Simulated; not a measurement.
# H₇NOSi₂: a few steps of dynamics

What does H₇NOSi₂ do in its first 10 fs at constant energy, with the temperature set to 300 K?

Program: an electronic-structure code, Gaussian basis. Level of theory: PBE/def2-SVP. These are calculated values, not measurements.

### 1 Structure used throughout

The geometry comes from an earlier relaxation with PBE0-D4 in a triple-zeta def2 set; it is a stationary point, not always the lowest conformer.

SMILES `N[SiH](O)[SiH3]`, 11 atoms, charge 0, spin multiplicity 1.

Atoms are counted from 1 here; the program's logs count them from 0.

Bond lengths: N1–Si2 1.709 Å, N1–H5 1.005 Å, N1–H6 1.005 Å, Si2–O3 1.654 Å, Si2–Si4 2.339 Å, Si2–H7 1.491 Å, O3–H8 0.959 Å, Si4–H9 1.489 Å, Si4–H10 1.488 Å, Si4–H11 1.491 Å. Angles: Si2–N1–H5 122.7°, Si2–N1–H6 124.1°, H5–N1–H6 112.8°, N1–Si2–O3 115.4°, N1–Si2–Si4 110.7°, N1–Si2–H7 103.7°, O3–Si2–Si4 103.5°, O3–Si2–H7 110.4°, Si4–Si2–H7 113.5°, Si2–O3–H8 117.3°, Si2–Si4–H9 109.8°, Si2–Si4–H10 112.3°, Si2–Si4–H11 109.8°, H9–Si4–H10 108.5°, H9–Si4–H11 107.9°, H10–Si4–H11 108.4°.

### 2 The run

Input file in.yaml:

```yaml
crystal:
  periodic: [false, false, false]
  atoms:
    - {symbol: N, position_ang: [0.428641, 1.109578, 1.294791]}
    - {symbol: Si, position_ang: [0.573869, -0.246086, 0.264591]}
    - {symbol: O, position_ang: [0.159983, -1.697794, 0.939514]}
    - {symbol: Si, position_ang: [-0.878956, -0.056683, -1.558301]}
    - {symbol: H, position_ang: [1.222064, 1.558471, 1.717520]}
    - {symbol: H, position_ang: [-0.447680, 1.469781, 1.631067]}
    - {symbol: H, position_ang: [2.014393, -0.244912, -0.120560]}
    - {symbol: H, position_ang: [0.623188, -1.959370, 1.737623]}
    - {symbol: H, position_ang: [-0.443939, 1.064054, -2.437055]}
    - {symbol: H, position_ang: [-0.929497, -1.301347, -2.371323]}
    - {symbol: H, position_ang: [-2.256768, 0.247303, -1.077365]}
basis:
  gaussian: {orbitals: def2-SVP}
hamiltonian: {xc: {name: PBE}}
md: {timestep: 0.5 fs, n_steps: 20, ensemble: nve, temperature: 300, initial_velocities: maxwell_boltzmann, seed: 590}
```

Started as:

```bash
$ dft run in.yaml --threads 4 --pin off --events-out ev --progress --plain --max-ram 10444MiB
```

The log of the run:

```text
Functional definition: PBE
  name "PBE"
  cite "Perdew, Burke & Ernzerhof, Phys. Rev. Lett. 77, 3865 (1996) doi:10.1103/PhysRevLett.77.3865"
  parent pbe
  parameter kappa = 0.804
  parameter beta = 0.06672455060314922
  exchange = pbe_x(kappa = kappa, mu = beta*pi^2/3)
  correlation = pbe_c(beta = beta)
1113 factors; their error is unknown
mean field evaluation 1: about -19376.0457 eV, gradient 7.8e1 eV
mean field evaluation 2: about -19334.9397 eV, gradient 1.5e2 eV
mean field evaluation 4: about -19387.5901 eV, gradient 5.8e0 eV
mean field evaluation 8: about -19387.6214 eV, gradient 1.9e-1 eV
mean field evaluation 16: about -19387.6215 eV, gradient 7.4e-5 eV
mean field -19387.62152104 eV, -712.4819494963 hartree, gradient 7.4e-5 eV, S^2 0.000000; 0 other end points of the search recorded, 0 dependent functions left out
the calculation of the forces begins
reference -19387.62156050 eV, -712.4819509464 hartree; 25, 25 occupied and 74, 74 virtual orbitals, 1113 factors
md step     0: t =     0.00 fs  T =   300.0 K  F+E_penalty+E_count = -19387.62152104 eV  E_kin = 0.349002 eV  conserved = -19387.27251904 eV  (26 SCF iters)
these checks for a lower state are left out or cut short: starts, cluster_reference, orbital_swaps, neighbouring_geometries, increment
1113 factors; their error is unknown
mean field -19387.62307237 eV, -712.4820065067 hartree, gradient 1.5e-5 eV, S^2 0.000000; 0 other end points of the search recorded, 0 dependent functions left out
the calculation of the forces begins
reference -19387.62311192 eV, -712.4820079599 hartree; 25, 25 occupied and 74, 74 virtual orbitals, 1113 factors
md step     1: t =     0.50 fs  T =   301.2 K  F+E_penalty+E_count = -19387.62307237 eV  E_kin = 0.350348 eV  conserved = -19387.27272396 eV  (29 SCF iters)
these checks for a lower state are left out or cut short: starts, cluster_reference, orbital_swaps, neighbouring_geometries, increment
1113 factors; their error is unknown
mean field -19387.61466098 eV, -712.4816973939 hartree, gradient 1.6e-5 eV, S^2 0.000000; 0 other end points of the search recorded, 0 dependent functions left out
the calculation of the forces begins
reference -19387.61470064 eV, -712.4816988514 hartree; 25, 25 occupied and 74, 74 virtual orbitals, 1113 factors
md step     2: t =     1.00 fs  T =   293.9 K  F+E_penalty+E_count = -19387.61466098 eV  E_kin = 0.341930 eV  conserved = -19387.27273052 eV  (29 SCF iters)
these checks for a lower state are left out or cut short: starts, cluster_reference, orbital_swaps, neighbouring_geometries, increment
1113 factors; their error is unknown
mean field evaluation 32: about -19387.6762 eV, gradient 2.1e-3 eV
mean field -19387.59618236 eV, -712.4810183171 hartree, gradient 1.6e-5 eV, S^2 0.000000; 0 other end points of the search recorded, 0 dependent functions left out
the calculation of the forces begins
reference -19387.59622215 eV, -712.4810197794 hartree; 25, 25 occupied and 74, 74 virtual orbitals, 1113 factors
md step     3: t =     1.50 fs  T =   278.2 K  F+E_penalty+E_count = -19387.59618236 eV  E_kin = 0.323646 eV  conserved = -19387.27253591 eV  (29 SCF iters)
these checks for a lower state are left out or cut short: starts, cluster_reference, orbital_swaps, neighbouring_geometries, increment
1113 factors; their error is unknown
mean field -19387.57064722 eV, -712.4800799179 hartree, gradient 1.7e-5 eV, S^2 0.000000; 0 other end points of the search recorded, 0 dependent functions left out
the calculation of the forces begins
reference -19387.57068713 eV, -712.4800813848 hartree; 25, 25 occupied and 74, 74 virtual orbitals, 1113 factors
md step     4: t =     2.00 fs  T =   256.5 K  F+E_penalty+E_count = -19387.57064722 eV  E_kin = 0.298432 eV  conserved = -19387.27221546 eV  (31 SCF iters)
these checks for a lower state are left out or cut short: starts, cluster_reference, orbital_swaps, neighbouring_geometries, increment
1113 factors; their error is unknown
mean field -19387.54306010 eV, -712.4790661101 hartree, gradient 1.8e-5 eV, S^2 0.000000; 0 other end points of the search recorded, 0 dependent functions left out
the calculation of the forces begins
reference -19387.54310013 eV, -712.4790675810 hartree; 25, 25 occupied and 74, 74 virtual orbitals, 1113 factors
md step     5: t =     2.50 fs  T =   233.1 K  F+E_penalty+E_count = -19387.54306010 eV  E_kin = 0.271184 eV  conserved = -19387.27187607 eV  (30 SCF iters)
these checks for a lower state are left out or cut short: starts, cluster_reference, orbital_swaps, neighbouring_geometries, increment
1113 factors; their error is unknown
mean field -19387.51874417 eV, -712.4781725159 hartree, gradient 1.8e-5 eV, S^2 0.000000; 0 other end points of the search recorded, 0 dependent functions left out
the calculation of the forces begins
reference -19387.51878427 eV, -712.4781739897 hartree; 25, 25 occupied and 74, 74 virtual orbitals, 1113 factors
md step     6: t =     3.00 fs  T =   212.4 K  F+E_penalty+E_count = -19387.51874417 eV  E_kin = 0.247124 eV  conserved = -19387.27162039 eV  (30 SCF iters)
these checks for a lower state are left out or cut short: starts, cluster_reference, orbital_swaps, neighbouring_geometries, increment
1113 factors; their error is unknown
mean field evaluation 64: about -19387.5017 eV, gradient 1.8e-5 eV
mean field -19387.50172005 eV, -712.4775468912 hartree, gradient 1.8e-5 eV, S^2 0.000000; 0 other end points of the search recorded, 0 dependent functions left out
the calculation of the forces begins
reference -19387.50176020 eV, -712.4775483666 hartree; 25, 25 occupied and 74, 74 virtual orbitals, 1113 factors
md step     7: t =     3.50 fs  T =   197.9 K  F+E_penalty+E_count = -19387.50172005 eV  E_kin = 0.230201 eV  conserved = -19387.27151950 eV  (30 SCF iters)
these checks for a lower state are left out or cut short: starts, cluster_reference, orbital_swaps, neighbouring_geometries, increment
1113 factors; their error is unknown
mean field -19387.49358159 eV, -712.4772478082 hartree, gradient 1.8e-5 eV, S^2 0.000000; 0 other end points of the search recorded, 0 dependent functions left out
the calculation of the forces begins
reference -19387.49362173 eV, -712.4772492835 hartree; 25, 25 occupied and 74, 74 virtual orbitals, 1113 factors
md step     8: t =     4.00 fs  T =   190.8 K  F+E_penalty+E_count = -19387.49358159 eV  E_kin = 0.221986 eV  conserved = -19387.27159537 eV  (30 SCF iters)
these checks for a lower state are left out or cut short: starts, cluster_reference, orbital_swaps, neighbouring_geometries, increment
1113 factors; their error is unknown
mean field -19387.49313142 eV, -712.4772312650 hartree, gradient 1.8e-5 eV, S^2 0.000000; 0 other end points of the search recorded, 0 dependent functions left out
the calculation of the forces begins
reference -19387.49317153 eV, -712.4772327389 hartree; 25, 25 occupied and 74, 74 virtual orbitals, 1113 factors
md step     9: t =     4.50 fs  T =   190.2 K  F+E_penalty+E_count = -19387.49313142 eV  E_kin = 0.221313 eV  conserved = -19387.27181861 eV  (30 SCF iters)
these checks for a lower state are left out or cut short: starts, cluster_reference, orbital_swaps, neighbouring_geometries, increment
1113 factors; their error is unknown
mean field -19387.49686396 eV, -712.4773684332 hartree, gradient 1.8e-5 eV, S^2 0.000000; 0 other end points of the search recorded, 0 dependent functions left out
the calculation of the forces begins
reference -19387.49690399 eV, -712.4773699041 hartree; 25, 25 occupied and 74, 74 virtual orbitals, 1113 factors
md step    10: t =     5.00 fs  T =   193.2 K  F+E_penalty+E_count = -19387.49686396 eV  E_kin = 0.224754 eV  conserved = -19387.27210955 eV  (30 SCF iters)
these checks for a lower state are left out or cut short: starts, cluster_reference, orbital_swaps, neighbouring_geometries, increment
1113 factors; their error is unknown
mean field -19387.50024181 eV, -712.4774925667 hartree, gradient 1.7e-5 eV, S^2 0.000000; 0 other end points of the search recorded, 0 dependent functions left out
the calculation of the forces begins
reference -19387.50028173 eV, -712.4774940337 hartree; 25, 25 occupied and 74, 74 virtual orbitals, 1113 factors
md step    11: t =     5.50 fs  T =   195.9 K  F+E_penalty+E_count = -19387.50024181 eV  E_kin = 0.227887 eV  conserved = -19387.27235521 eV  (30 SCF iters)
these checks for a lower state are left out or cut short: starts, cluster_reference, orbital_swaps, neighbouring_geometries, increment
1113 factors; their error is unknown
mean field evaluation 96: about -19387.4994 eV, gradient 1.7e-1 eV
mean field -19387.49947335 eV, -712.4774643264 hartree, gradient 1.7e-5 eV, S^2 0.000000; 0 other end points of the search recorded, 0 dependent functions left out
the calculation of the forces begins
reference -19387.49951314 eV, -712.4774657889 hartree; 25, 25 occupied and 74, 74 virtual orbitals, 1113 factors
md step    12: t =     6.00 fs  T =   195.2 K  F+E_penalty+E_count = -19387.49947335 eV  E_kin = 0.227027 eV  conserved = -19387.27244620 eV  (31 SCF iters)
these checks for a lower state are left out or cut short: starts, cluster_reference, orbital_swaps, neighbouring_geometries, increment
1113 factors; their error is unknown
mean field -19387.49319328 eV, -712.4772335383 hartree, gradient 1.6e-5 eV, S^2 0.000000; 0 other end points of the search recorded, 0 dependent functions left out
the calculation of the forces begins
reference -19387.49323296 eV, -712.4772349964 hartree; 25, 25 occupied and 74, 74 virtual orbitals, 1113 factors
md step    13: t =     6.50 fs  T =   189.9 K  F+E_penalty+E_count = -19387.49319328 eV  E_kin = 0.220862 eV  conserved = -19387.27233138 eV  (30 SCF iters)
these checks for a lower state are left out or cut short: starts, cluster_reference, orbital_swaps, neighbouring_geometries, increment
1113 factors; their error is unknown
mean field -19387.48320748 eV, -712.4768665669 hartree, gradient 1.6e-5 eV, S^2 0.000000; 0 other end points of the search recorded, 0 dependent functions left out
the calculation of the forces begins
reference -19387.48324706 eV, -712.4768680212 hartree; 25, 25 occupied and 74, 74 virtual orbitals, 1113 factors
md step    14: t =     7.00 fs  T =   181.5 K  F+E_penalty+E_count = -19387.48320748 eV  E_kin = 0.211146 eV  conserved = -19387.27206158 eV  (30 SCF iters)
these checks for a lower state are left out or cut short: starts, cluster_reference, orbital_swaps, neighbouring_geometries, increment
1113 factors; their error is unknown
mean field -19387.47365435 eV, -712.4765154958 hartree, gradient 1.6e-5 eV, S^2 0.000000; 0 other end points of the search recorded, 0 dependent functions left out
the calculation of the forces begins
reference -19387.47369385 eV, -712.4765169475 hartree; 25, 25 occupied and 74, 74 virtual orbitals, 1113 factors
md step    15: t =     7.50 fs  T =   173.5 K  F+E_penalty+E_count = -19387.47365435 eV  E_kin = 0.201870 eV  conserved = -19387.27178457 eV  (30 SCF iters)
these checks for a lower state are left out or cut short: starts, cluster_reference, orbital_swaps, neighbouring_geometries, increment
1113 factors; their error is unknown
mean field evaluation 128: about -19387.4688 eV, gradient 1.5e-5 eV
mean field -19387.46875344 eV, -712.4763353906 hartree, gradient 1.5e-5 eV, S^2 0.000000; 0 other end points of the search recorded, 0 dependent functions left out
the calculation of the forces begins
reference -19387.46879291 eV, -712.4763368412 hartree; 25, 25 occupied and 74, 74 virtual orbitals, 1113 factors
md step    16: t =     8.00 fs  T =   169.4 K  F+E_penalty+E_count = -19387.46875344 eV  E_kin = 0.197094 eV  conserved = -19387.27165922 eV  (30 SCF iters)
these checks for a lower state are left out or cut short: starts, cluster_reference, orbital_swaps, neighbouring_geometries, increment
1113 factors; their error is unknown
mean field -19387.47041548 eV, -712.4763964693 hartree, gradient 1.5e-5 eV, S^2 0.000000; 0 other end points of the search recorded, 0 dependent functions left out
the calculation of the forces begins
reference -19387.47045496 eV, -712.4763979205 hartree; 25, 25 occupied and 74, 74 virtual orbitals, 1113 factors
1113 factors; their error is unknown
mean field -19387.47041548 eV, -712.4763964693 hartree, gradient 1.5e-5 eV, S^2 0.000000; 1 other end points of the search recorded, 0 dependent functions left out
the calculation of the forces begins
reference -19387.47045496 eV, -712.4763979205 hartree; 25, 25 occupied and 74, 74 virtual orbitals, 1113 factors
md step    17: t =     8.50 fs  T =   170.8 K  F+E_penalty+E_count = -19387.47041548 eV  E_kin = 0.198666 eV  conserved = -19387.27174936 eV  (27 SCF iters)
these checks for a lower state are left out or cut short: starts, cluster_reference, orbital_swaps, neighbouring_geometries, increment
1113 factors; their error is unknown
mean field evaluation 160: about -19387.4773 eV, gradient 1.6e-5 eV
mean field -19387.47727340 eV, -712.4766484935 hartree, gradient 1.6e-5 eV, S^2 0.000000; 0 other end points of the search recorded, 0 dependent functions left out
the calculation of the forces begins
reference -19387.47731295 eV, -712.4766499469 hartree; 25, 25 occupied and 74, 74 virtual orbitals, 1113 factors
md step    18: t =     9.00 fs  T =   176.5 K  F+E_penalty+E_count = -19387.47727340 eV  E_kin = 0.205287 eV  conserved = -19387.27198650 eV  (30 SCF iters)
these checks for a lower state are left out or cut short: starts, cluster_reference, orbital_swaps, neighbouring_geometries, increment
1113 factors; their error is unknown
mean field -19387.48568613 eV, -712.4769576555 hartree, gradient 1.6e-5 eV, S^2 0.000000; 0 other end points of the search recorded, 0 dependent functions left out
the calculation of the forces begins
reference -19387.48572578 eV, -712.4769591127 hartree; 25, 25 occupied and 74, 74 virtual orbitals, 1113 factors
md step    19: t =     9.50 fs  T =   183.5 K  F+E_penalty+E_count = -19387.48568613 eV  E_kin = 0.213455 eV  conserved = -19387.27223072 eV  (30 SCF iters)
these checks for a lower state are left out or cut short: starts, cluster_reference, orbital_swaps, neighbouring_geometries, increment
1113 factors; their error is unknown
mean field -19387.49183778 eV, -712.4771837246 hartree, gradient 1.7e-5 eV, S^2 0.000000; 0 other end points of the search recorded, 0 dependent functions left out
the calculation of the forces begins
reference -19387.49187757 eV, -712.4771851867 hartree; 25, 25 occupied and 74, 74 virtual orbitals, 1113 factors
1113 factors; their error is unknown
mean field evaluation 192: about -19387.4918 eV, gradient 1.1e-3 eV
mean field -19387.49183778 eV, -712.4771837246 hartree, gradient 1.7e-5 eV, S^2 0.000000; 1 other end points of the search recorded, 0 dependent functions left out
the calculation of the forces begins
reference -19387.49187757 eV, -712.4771851867 hartree; 25, 25 occupied and 74, 74 virtual orbitals, 1113 factors
md step    20: t =    10.00 fs  T =   188.7 K  F+E_penalty+E_count = -19387.49183778 eV  E_kin = 0.219471 eV  conserved = -19387.27236667 eV  (27 SCF iters)
Total energy: -19387.49187757 eV, -712.4771851867 hartree
Atom 0 at     0.447816     1.110209     1.323429 Å, force     0.637795     0.403289     0.168364 eV/Å
Atom 1 at     0.589811    -0.220489     0.300744 Å, force    -0.368131    -1.082162    -1.263640 eV/Å
Atom 2 at     0.158597    -1.714115     0.949536 Å, force    -0.236483    -0.238992    -0.095421 eV/Å
Atom 3 at    -0.902214    -0.071012    -1.604348 Å, force    -0.008499     1.156749    -0.042564 eV/Å
Atom 4 at     1.295680     1.428397     1.784390 Å, force    -0.070650     0.366538     0.273881 eV/Å
Atom 5 at    -0.412237     1.542386     1.597654 Å, force    -0.617289     0.465201     0.402522 eV/Å
Atom 6 at     2.039254    -0.238958    -0.080373 Å, force     0.181615     0.016536    -0.084384 eV/Å
Atom 7 at     0.718685    -2.102970     1.642280 Å, force     0.078405     0.104932     0.028273 eV/Å
Atom 8 at    -0.573931     1.136073    -2.568269 Å, force     0.119564    -0.885471     0.524599 eV/Å
Atom 9 at    -1.014701    -1.354293    -2.375898 Å, force     0.068209    -0.011701    -0.068456 eV/Å
Atom 10 at    -2.311601     0.359663    -1.201224 Å, force     0.215465    -0.294920     0.156827 eV/Å
Dipole moment:     0.286266     0.168245     0.539620 e Å
```

It took 12 s on 4 threads of Intel Xeon 6975P-C, shared host.

### 3 The trajectory

Step by step, with energies from the first frame:

```csv
time (fs),T (K),potential (meV),conserved (meV),Si4–H9 (Å)
0.0,300,0.0,0.00,1.489
0.5,301,-1.6,-0.21,1.477
1.0,294,6.9,-0.21,1.466
1.5,278,25.3,-0.02,1.457
2.0,257,50.9,0.30,1.450
2.5,233,78.5,0.64,1.447
3.0,212,102.8,0.90,1.446
3.5,198,119.8,1.00,1.448
4.0,191,127.9,0.92,1.453
4.5,190,128.4,0.70,1.461
5.0,193,124.7,0.41,1.471
5.5,196,121.3,0.16,1.483
6.0,195,122.0,0.07,1.496
6.5,190,128.3,0.19,1.509
7.0,181,138.3,0.46,1.523
7.5,174,147.9,0.73,1.536
8.0,169,152.8,0.86,1.548
8.5,171,151.1,0.77,1.559
9.0,176,144.2,0.53,1.568
9.5,183,135.8,0.29,1.575
10.0,189,129.7,0.15,1.579
```

Positions (Å) and forces (eV/Å) at 10.0 fs:

```xyz
11

N     0.448    1.110    1.323    0.638    0.403    0.168
Si    0.590   -0.220    0.301   -0.368   -1.082   -1.264
O     0.159   -1.714    0.950   -0.236   -0.239   -0.095
Si   -0.902   -0.071   -1.604   -0.008    1.157   -0.043
H     1.296    1.428    1.784   -0.071    0.367    0.274
H    -0.412    1.542    1.598   -0.617    0.465    0.403
H     2.039   -0.239   -0.080    0.182    0.017   -0.084
H     0.719   -2.103    1.642    0.078    0.105    0.028
H    -0.574    1.136   -2.568    0.120   -0.885    0.525
H    -1.015   -1.354   -2.376    0.068   -0.012   -0.068
H    -2.312    0.360   -1.201    0.215   -0.295    0.157
```

### 4 Summary of results

| quantity | value |
| --- | --- |
| length | 20 steps of 0.5 fs |
| temperature, first and last frame | 300, 189 K |
| temperature, second half | mean 183 K, from 169 to 196 K |
| swing of the potential | 154 meV |
| largest change of the conserved energy | 1.00 meV |
| range of Si4–H9 | 1.446 to 1.579 Å |

The conserved energy moves by 1.00 meV, 0.6 % of the potential's swing, so the step is short enough for this stretch. Si4–H9 swings most, by 0.13 Å; no bond breaks. A run of 10 fs gives no averages.
